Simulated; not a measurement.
# C₆H₇Na: one molecule under many settings

Aim: run C₆H₇Na under a spread of inputs, and see what each costs and gives.

The runs use an electronic-structure code, Gaussian basis; the settings change from run to run.

### Step 1. The relaxed structure

The structure was relaxed beforehand with PBE0-D4 in a triple-zeta def2 set.

SMILES `C[C@@]12[C@H]3[C@H]4[C@H]5[C@@H]1[Na]4532`, 14 atoms, charge 0, spin multiplicity 1.

Atoms are counted from 1 here; the program's logs count them from 0.

Bond lengths: C1–C2 1.496 Å, C1–H8 1.096 Å, C1–H9 1.094 Å, C1–H10 1.094 Å, C2–C3 1.414 Å, C2–C6 1.413 Å, C2–Na7 2.580 Å, C3–C4 1.415 Å, C3–Na7 2.551 Å, C3–H11 1.084 Å, C4–C5 1.410 Å, C4–Na7 2.527 Å, C4–H12 1.083 Å, C5–C6 1.415 Å, C5–Na7 2.527 Å, C5–H13 1.083 Å, C6–Na7 2.551 Å, C6–H14 1.084 Å. Angles: C2–C1–H8 111.6°, C2–C1–H9 111.9°, C2–C1–H10 111.9°, H8–C1–H9 106.8°, H8–C1–H10 106.8°, H9–C1–H10 107.7°, C1–C2–C3 126.2°, C1–C2–C6 126.2°, C1–C2–Na7 124.6°, C3–C2–C6 107.3°, C3–C2–Na7 72.9°, C6–C2–Na7 72.9°, C2–C3–C4 108.5°, C2–C3–Na7 75.1°, C2–C3–H11 125.4°, C4–C3–Na7 72.9°, C4–C3–H11 125.9°, Na7–C3–H11 121.4° and more.

Coordinates:

| atom | x (Å) | y (Å) | z (Å) |
| --- | --- | --- | --- |
| C1 | -0.6528 | -0.0569 | 1.9135 |
| C2 | -0.1989 | -0.0389 | 0.4876 |
| C3 | 0.6717 | -0.9697 | -0.1237 |
| C4 | 0.7300 | -0.6885 | -1.5097 |
| C5 | -0.0997 | 0.4240 | -1.7596 |
| C6 | -0.6679 | 0.8260 | -0.5272 |
| Na7 | 1.8372 | 1.2842 | -0.3832 |
| H8 | -1.5380 | -0.6894 | 2.0463 |
| H9 | -0.9228 | 0.9423 | 2.2679 |
| H10 | 0.1188 | -0.4495 | 2.5823 |
| H11 | 1.1536 | -1.8009 | 0.3773 |
| H12 | 1.2725 | -1.2594 | -2.2524 |
| H13 | -0.3077 | 0.8598 | -2.7285 |
| H14 | -1.3962 | 1.6167 | -0.3906 |

### Step 2. r2SCAN50/6-31G

This run has multiplicity 3, atoms shaken by 0.15 Å, a grid of angular degree 47, finite nuclei, the search for lower states set to light.

The input, in.yaml:

```yaml
crystal:
  periodic: [false, false, false]
  atoms:
    - {symbol: C, position_ang: [-0.547106, -0.147369, 2.033235]}
    - {symbol: C, position_ang: [0.054931, -0.068011, 0.495315]}
    - {symbol: C, position_ang: [0.767964, -0.922828, -0.081807]}
    - {symbol: C, position_ang: [0.565985, -0.617784, -1.489154]}
    - {symbol: C, position_ang: [-0.211768, 0.712932, -1.800416]}
    - {symbol: C, position_ang: [-0.651799, 0.931885, -0.269421]}
    - {symbol: Na, position_ang: [1.797309, 1.141443, -0.234456]}
    - {symbol: H, position_ang: [-1.154067, -0.933759, 1.905406]}
    - {symbol: H, position_ang: [-0.957509, 0.951601, 2.352656]}
    - {symbol: H, position_ang: [0.132577, -0.313531, 2.409521]}
    - {symbol: H, position_ang: [1.266980, -1.666727, 0.299940]}
    - {symbol: H, position_ang: [1.126764, -1.391138, -2.346334]}
    - {symbol: H, position_ang: [-0.224130, 1.011119, -2.618944]}
    - {symbol: H, position_ang: [-1.150912, 1.672718, -0.444914]}
basis:
  gaussian: {orbitals: 6-31G, final_grid: {core_spheres: 20, valence_spheres: 16, degree: 47}, nuclear_model: gaussian}
magnetization: {spin_polarized: true, initial_magnetization: 2}
hamiltonian: {xc: {name: r2SCAN50}}
scf: {lower_state_search: light}
```

Launch:

```
> dft run in.yaml --threads 2 --pin off --events-out ev --progress --plain --max-ram 32768MiB --backend cpu
```

Log:

```text
Functional definition: r2SCAN50
  name "r2SCAN50"
  cite "Bursch, Neugebauer, Ehlert & Grimme, J. Chem. Phys. 156, 134105 (2022) doi:10.1063/5.0086040"
  cite "Furness, Kaplan, Ning, Perdew & Sun, J. Phys. Chem. Lett. 11, 8208 (2020) doi:10.1021/acs.jpclett.0c02405"
  cite "Furness, Kaplan, Ning, Perdew & Sun, J. Phys. Chem. Lett. 11, 9248 (2020) doi:10.1021/acs.jpclett.0c03077"
  parent r2scan
  parameter a = 0.5
  parameter k0 = 0.174
  parameter k1 = 0.065
  parameter a1 = 4.9479
  exchange = (1 - a)*r2scan_x(k0 = k0, k1 = k1, a1 = a1) + a*exact_x
  correlation = r2scan_c
1118 factors; integrals over basis functions are off by at most 2.1e-4 eV
mean field evaluation 1: about -10724.6597 eV, gradient 3.1e1 eV
mean field evaluation 2: about -10725.2579 eV, gradient 3.0e1 eV
mean field evaluation 4: about -10730.8383 eV, gradient 4.3e0 eV
mean field evaluation 8: about -10731.1871 eV, gradient 7.8e-1 eV
mean field evaluation 16: about -10731.4159 eV, gradient 1.0e-1 eV
mean field evaluation 32: about -10731.4162 eV, gradient 6.1e-5 eV
mean field -10731.41620825 eV, -394.3722716382 hartree, gradient 6.1e-5 eV, S^2 2.171190; 2 other end points of the search recorded, 0 dependent functions left out
reference -10731.41623132 eV, -394.3722724857 hartree; 28, 26 occupied and 53, 55 virtual orbitals, 1118 factors
Total energy: -10731.41623132 eV, -394.3722724857 hartree
```

Wall time 20 s (2 threads, shared host).

⟨S²⟩ 2.171. The spin excess of 0.17 shows a contaminated determinant.

### Step 3. wB97X-V/def2-mTZVP

This run has finite nuclei.

The input, in.yaml:

```yaml
crystal:
  periodic: [false, false, false]
  atoms:
    - {symbol: C, position_ang: [-0.652760, -0.056855, 1.913471]}
    - {symbol: C, position_ang: [-0.198887, -0.038886, 0.487578]}
    - {symbol: C, position_ang: [0.671716, -0.969673, -0.123740]}
    - {symbol: C, position_ang: [0.730025, -0.688492, -1.509655]}
    - {symbol: C, position_ang: [-0.099701, 0.424016, -1.759608]}
    - {symbol: C, position_ang: [-0.667947, 0.826037, -0.527248]}
    - {symbol: Na, position_ang: [1.837222, 1.284157, -0.383229]}
    - {symbol: H, position_ang: [-1.537952, -0.689397, 2.046324]}
    - {symbol: H, position_ang: [-0.922755, 0.942285, 2.267930]}
    - {symbol: H, position_ang: [0.118843, -0.449465, 2.582314]}
    - {symbol: H, position_ang: [1.153572, -1.800868, 0.377335]}
    - {symbol: H, position_ang: [1.272542, -1.259364, -2.252422]}
    - {symbol: H, position_ang: [-0.307708, 0.859829, -2.728480]}
    - {symbol: H, position_ang: [-1.396199, 1.616676, -0.390580]}
basis:
  gaussian: {orbitals: def2-mTZVP, nuclear_model: gaussian}
hamiltonian: {xc: {name: wB97X-V}}
```

The command is unchanged.

Log, shortened:

```text
Functional definition: wB97X-V
  name "wB97X-V"
  cite "Mardirossian & Head-Gordon, Phys. Chem. Chem. Phys. 16, 9904 (2014) doi:10.1039/C3CP54374A"
  cite "Becke, J. Chem. Phys. 107, 8554 (1997) doi:10.1063/1.475007"
  cite "Vydrov & Van Voorhis, J. Chem. Phys. 133, 244103 (2010) doi:10.1063/1.3521275"
[...]
      + integral(e_c_pw_opposite_spin*poly(b97_u_opposite, cos0, cos1)) + vv10(b, c)
1593 factors; their error is unknown
412 factors; integrals over basis functions are off by at most 2.3e-5 eV
[...]
mean field -10751.36373625 eV, -395.1053297713 hartree, gradient 1.8e-5 eV, S^2 0.000000; 0 other end points of the search recorded, 0 dependent functions left out
reference -10751.36373355 eV, -395.1053296718 hartree; 27, 27 occupied and 122, 122 virtual orbitals, 1593 factors
Total energy: -10751.36373355 eV, -395.1053296718 hartree
```

Wall time 27 s (2 threads, shared host).

### Step 4. PBE0-DH/def2-TZVPP

Options: charge +1, multiplicity 2.

Edit in.yaml of step 3 so:

```diff
@@ -18,3 +18,5 @@
 basis:
-  gaussian: {orbitals: def2-mTZVP, nuclear_model: gaussian}
-hamiltonian: {xc: {name: wB97X-V}}
+  gaussian: {orbitals: def2-TZVPP}
+total_charge: 1
+magnetization: {spin_polarized: true, initial_magnetization: 1}
+hamiltonian: {xc: {name: PBE0-DH}}
```

Launched as before.

Log, shortened:

```text
Functional definition: PBE0-DH
  name "PBE0-DH"
  cite "Brémond & Adamo, J. Chem. Phys. 135, 024106 (2011) doi:10.1063/1.3604569"
  cite "Perdew, Burke & Ernzerhof, Phys. Rev. Lett. 77, 3865 (1996) doi:10.1103/PhysRevLett.77.3865"
[...]
1980 factors; integrals over basis functions are off by at most 9.4e-4 eV
[...]
mean field -10733.02260592 eV, -394.4313056634 hartree, gradient 4.1e-7 eV, S^2 0.783250; 2 other end points of the search recorded, 0 dependent functions left out
7 core orbitals not correlated: weight in the atoms' cores, before any rotation towards them, 1.000 or more for the frozen orbitals, at most 0.000 for the correlated occupied ones
reference -10733.02263280 eV, -394.4313066515 hartree; 20, 19 occupied and 289, 290 virtual orbitals, 1980 factors
second order -36.74911387 eV of doubles, -0.00000000 eV of singles
Total energy: -10737.61627204 eV, -394.6001197797 hartree
```

It took 2.7 min on 2 threads, shared host; peak memory 1.5 GiB.

⟨S²⟩ 0.783.

### Step 5. r2SCAN/def2-TZVP

This run has unrestricted orbitals, rVV10 dispersion.

Edit in.yaml of step 4 so:

```diff
@@ -18,5 +18,4 @@
 basis:
-  gaussian: {orbitals: def2-TZVPP}
-total_charge: 1
-magnetization: {spin_polarized: true, initial_magnetization: 1}
-hamiltonian: {xc: {name: PBE0-DH}}
+  gaussian: {orbitals: def2-TZVP}
+magnetization: {spin_polarized: true, initial_magnetization: 0}
+hamiltonian: {xc: {name: r2SCAN}, dispersion: rvv10}
```

The command is unchanged.

Log, shortened:

```text
Functional definition: r2SCAN+rVV10
  name "r2SCAN+rVV10"
  cite "Furness, Kaplan, Ning, Perdew & Sun, J. Phys. Chem. Lett. 11, 8208 (2020) doi:10.1021/acs.jpclett.0c02405"
  cite "Furness, Kaplan, Ning, Perdew & Sun, J. Phys. Chem. Lett. 11, 9248 (2020) doi:10.1021/acs.jpclett.0c03077"
  cite "Vydrov & Van Voorhis, J. Chem. Phys. 133, 244103 (2010) doi:10.1063/1.3521275"
  cite "Sabatini, Gorni & de Gironcoli, Phys. Rev. B 87, 041108(R) (2013) doi:10.1103/PhysRevB.87.041108"
  cite "Ning et al., Phys. Rev. B 106, 075422 (2022) doi:10.1103/PhysRevB.106.075422"
  parent "r2scan"
[...]
1665 factors; their error is unknown
[...]
mean field -10747.94452453 eV, -394.9796760581 hartree, gradient 6.8e-5 eV, S^2 0.000000; 0 other end points of the search recorded, 0 dependent functions left out
reference -10747.94456157 eV, -394.9796774191 hartree; 27, 27 occupied and 233, 233 virtual orbitals, 1665 factors
Total energy: -10747.94456157 eV, -394.9796774191 hartree
```

It took 35 s on 2 threads, shared host.

⟨S²⟩ 0.000.

### Step 6. BHLYP/aug-pcseg-2

This run has D4 dispersion, the search for lower states set to off.

Edit in.yaml of step 5 so:

```diff
@@ -18,4 +18,5 @@
 basis:
-  gaussian: {orbitals: def2-TZVP}
-magnetization: {spin_polarized: true, initial_magnetization: 0}
-hamiltonian: {xc: {name: r2SCAN}, dispersion: rvv10}
+  gaussian: {orbitals: aug-pcseg-2}
+hamiltonian: {xc: {name: BHLYP}, dispersion: d4}
+scf: {lower_state_search: off}
+output: {forces: true}
```

Launch:

```
> dft run in.yaml --threads 2 --pin off --events-out ev --progress --plain --max-ram 32768MiB --backend cuda --devices 0, --max-vram 18GiB
```

Log, shortened:

```text
Functional definition: BHLYP
  name "BHLYP"
  cite "Becke, J. Chem. Phys. 98, 1372 (1993) doi:10.1063/1.464304"
  cite "Becke, Phys. Rev. A 38, 3098 (1988) doi:10.1103/PhysRevA.38.3098"
  cite "Lee, Yang & Parr, Phys. Rev. B 37, 785 (1988) doi:10.1103/PhysRevB.37.785"
[...]
2138 factors; their error is unknown
[...]
mean field -10750.41359164 eV, -395.0704126007 hartree, gradient 9.1e-6 eV, S^2 0.000000; 0 other end points of the search recorded, 1 dependent functions left out
[...]
reference -10750.41384448 eV, -395.0704218923 hartree; 27, 27 occupied and 437, 437 virtual orbitals, 2138 factors
Total energy: -10750.80681194 eV, -395.0848631801 hartree
Atom 0 at    -0.652760    -0.056855     1.913471 Å, force    -0.101435    -0.018318     0.255898 eV/Å
Atom 1 at    -0.198887    -0.038886     0.487578 Å, force     0.006947    -0.061348    -0.296831 eV/Å
[...]
Atom 6 at     1.837222     1.284157    -0.383229 Å, force     0.266185     0.207812     0.040731 eV/Å
Atom 7 at    -1.537952    -0.689397     2.046324 Å, force     0.265922     0.190333    -0.039196 eV/Å
Atom 8 at    -0.922755     0.942285     2.267930 Å, force     0.085422    -0.294519    -0.105414 eV/Å
Atom 9 at     0.118843    -0.449465     2.582314 Å, force    -0.225287     0.120904    -0.199929 eV/Å
Atom 10 at     1.153572    -1.800868     0.377335 Å, force    -0.164212     0.284873    -0.173441 eV/Å
Atom 11 at     1.272542    -1.259364    -2.252422 Å, force    -0.187902     0.197933     0.255231 eV/Å
Atom 12 at    -0.307708     0.859829    -2.728480 Å, force     0.071795    -0.152198     0.333570 eV/Å
Atom 13 at    -1.396199     1.616676    -0.390580 Å, force     0.250661    -0.270009    -0.048627 eV/Å
Dipole moment:     1.097769     0.868473     0.221071 e Å
Checks for a lower state left out: stability, starts, cluster_reference, orbital_swaps, neighbouring_geometries, increment
```

It took 13 s on 1 × H100 (card shared with other runs) with 2 threads, shared host; peak host memory 1.1 GiB.

Largest force 0.374 eV/Å, dipole 6.81 D.

[end of part 1 of 2]

Hardware for the timed runs behind this: 2 threads (processor not recorded), plus one NVIDIA H100 GPU for one of the runs. Some GPUs were shared, and the program was a development build.
